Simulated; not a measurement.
**AlC5: a trial structure relaxed**

Aim: relax a trial structure of AlC5 and see where it ends.

Computed with an electronic-structure code (DFT PBE, scalar-relativistic, plane waves, PAW, unless a step's input says otherwise).

1 further run of the same task is left out (it didn't finish). Runs told in other sessions of the task aren't counted.

**1. The system as given**

It takes space group F-43m (No. 216, cubic). The conventional cell has a = 6.689 Å, b = 6.689 Å, c = 6.689 Å, α = 90.00°, β = 90.00°, γ = 90.00°. Around Al (site symmetry -43m) lie 16 C at 2.78 to 2.90 Å. C (site symmetry -43m) is surrounded by 12 C at 2.77 Å and 4 Al at 2.90 Å. Around C (site symmetry 3m) lie 9 C at 2.34 to 2.77 Å and 3 Al at 2.78 Å.

As a file:

```cif
data_structure
_symmetry_space_group_name_H-M 'F-43m'
_symmetry_Int_Tables_number 216
_cell_length_a 6.6893
_cell_length_b 6.6893
_cell_length_c 6.6893
_cell_angle_alpha 90.000
_cell_angle_beta 90.000
_cell_angle_gamma 90.000
_cell_volume 299.32
loop_
_atom_site_label
_atom_site_type_symbol
_atom_site_symmetry_multiplicity
_atom_site_Wyckoff_symbol
_atom_site_fract_x
_atom_site_fract_y
_atom_site_fract_z
_atom_site_occupancy
Al1 Al 4 a 0.00000 0.00000 0.00000 1
C1 C 4 d 0.25000 0.25000 0.75000 1
C2 C 16 e 0.37623 0.12377 0.12377 1
```

The cell is invented: species swapped into a database cell of TbCu5 (F-43m, No. 216), with Al on the Tb sites and C on the Cu sites. Lengths come from tabulated atomic sizes and are only a guess.

**2. The guess as it stands, on a coarse mesh**

input.yaml

```yaml
crystal:
  lattice:
    - [0.0, 3.34464109, 3.34464109]
    - [3.34464109, 0.0, 3.34464109]
    - [3.34464109, 3.34464109, 0.0]
  atoms:
    - { symbol: Al, position: [0.0, 0.0, 0.0] }
    - { symbol: C, position: [0.25, 0.25, 0.25] }
    - { symbol: C, position: [0.62377221, 0.12868336, 0.62377221] }
    - { symbol: C, position: [0.62377221, 0.62377221, 0.12868336] }
    - { symbol: C, position: [0.62377221, 0.62377221, 0.62377221] }
    - { symbol: C, position: [0.12868336, 0.62377221, 0.62377221] }
basis:
  ecutwfc: 420
kpoints:
  mp_grid: { grid: [4, 4, 4] }
hamiltonian:
  xc: pbe
scf:
  occupations: { method: gaussian, width: 0.1 }
  lower_state_search: "off"
output:
  forces: true
  stress: true
  eigenvalues: true
```

Started as:

```sh
> dft run input.yaml --threads 1 --pin off --max-ram 2560MiB --backend cpu --events-out ev --progress --plain --runs-dir out
```

Standard output (excerpt; [...] marks lines left out):

```text
Warning: RAYON_NUM_THREADS=1 ignored (pool sized by the plan → 1); use --threads N
[...]
Pseudopotentials: kind: paw
Pseudopotential: Al, paw, valence charge 3, recommended cutoff 420 eV (normal), Al.paw
Pseudopotential: C, paw, valence charge 4, recommended cutoff 420 eV (normal), C.paw
Functional definition: PBE
[...]
Crystal: 6 atoms, lattice volume = 74.830 Å³
Basis set: ecut = 420 eV, 1459 PW (Γ), exchange–correlation on 64×64×64 points (8 copies of the dense FFT grid, shifted against one another)
Bands: 18, of which v1, the nominal top of the filled ones, is band 12 counted from 1 (11 counted from 0)
Symmetry: 24 space group operations
Space group: F-43m (ITA 216), of the structure as read, at distance tolerance 4.2e-5 Å
[...]
--- Forces (eV/Å), atoms counted from 1 ---
  atom   1  Al     0.00000000     0.00000000     0.00000000
  atom   2  C     -0.00000000     0.00000000     0.00000000
  atom   3  C      0.31774537    -0.31774537     0.31774537
  atom   4  C      0.31774537     0.31774537    -0.31774537
  atom   5  C     -0.31774537    -0.31774537    -0.31774537
  atom   6  C     -0.31774537     0.31774537     0.31774537
[...]
--- Stress (GPa, compression-positive) ---
      -26.236434       0.000000      -0.000000
        0.000000     -26.236434       0.000000
       -0.000000       0.000000     -26.236434
  P = ⅓ Tr σ = -26.2364 GPa (-262.364 kbar)
--- Band table (eV; the first three rows and the last of 8) ---
  k-point 0: bands = ["-8.5829", "-2.7614", "-1.9721", "-1.9721", "-1.9721", "-0.3914", "1.1874", "1.1874", "1.1874", "3.3691", "3.3691", "4.7569", "4.7944", "4.7944", "4.7944", "8.8727", "8.8727", "8.8727"]
[...]
```

Wall time 1.2 s (1 thread of Arm Neoverse V1, shared host); peak memory 0.28 GiB.

The probe gives pressure -26.2 GPa, largest force 0.55 eV/Å, gap on this mesh none (metal). A guess like this is first relaxed loosely on the coarse mesh.

**3. Spin check on a coarse mesh**

input.yaml

```yaml
crystal:
  lattice:
    - [0.0, 3.34464109, 3.34464109]
    - [3.34464109, 0.0, 3.34464109]
    - [3.34464109, 3.34464109, 0.0]
  atoms:
    - { symbol: Al, position: [0.0, 0.0, 0.0] }
    - { symbol: C, position: [0.25, 0.25, 0.25], spin: 1.0 }
    - { symbol: C, position: [0.62377221, 0.12868336, 0.62377221], spin: 1.0 }
    - { symbol: C, position: [0.62377221, 0.62377221, 0.12868336], spin: 1.0 }
    - { symbol: C, position: [0.62377221, 0.62377221, 0.62377221], spin: 1.0 }
    - { symbol: C, position: [0.12868336, 0.62377221, 0.62377221], spin: 1.0 }
basis:
  ecutwfc: 420
kpoints:
  mp_grid: { grid: [4, 4, 4] }
hamiltonian:
  xc: pbe
scf:
  occupations: { method: gaussian, width: 0.1 }
  lower_state_search: "off"
output:
  forces: true
  stress: true
  eigenvalues: true
  populations: true
magnetization:
  spin_polarized: true
```

Started as:

```sh
> dft run input.yaml --threads 1 --pin off --max-ram 2560MiB --backend cpu --events-out ev --progress --plain --runs-dir out
```

Standard output (excerpt; [...] marks lines left out):

```text
[...]
SCF converged after 23 iterations
Magnetization: -0.0000 μB (11.5000 up, 11.5000 down)
Absolute magnetization: 0.0000 μB (∫|ρ↑−ρ↓|, with the PAW one-centre terms)
Spin contamination: 0.0000 ħ² per cell (⟨S²⟩ above its minimum at these occupations)
[...]
--- Löwdin populations: 6 sites ---
  site symbol       q [e]    m [muB]
     0     Al      2.2600    -0.0000
     1      C      4.0989     0.0000
     2      C      4.1324    -0.0000
     3      C      4.1324    -0.0000
     4      C      4.1324    -0.0000
     5      C      4.1324    -0.0000
  spilling = 0.004842 (of n_electrons = 23.000000)
```

Run time: 6.8 s. Hardware: 1 thread of Arm Neoverse V1, shared host; peak memory 0.29 GiB.

By site:

```
atom  Löwdin electrons
 Al1              2.26
  C2              4.10
  C3              4.13
  C4              4.13
  C5              4.13
  C6              4.13
```

The same cell is solved with trial moments on C. The largest site moment that stays is 0.00 μB and the cell's total 0.00 μB. The workflow keeps spin only above 0.25 μB on a site, so the next run goes without spin.

(Part 1 of 4 ends here.)
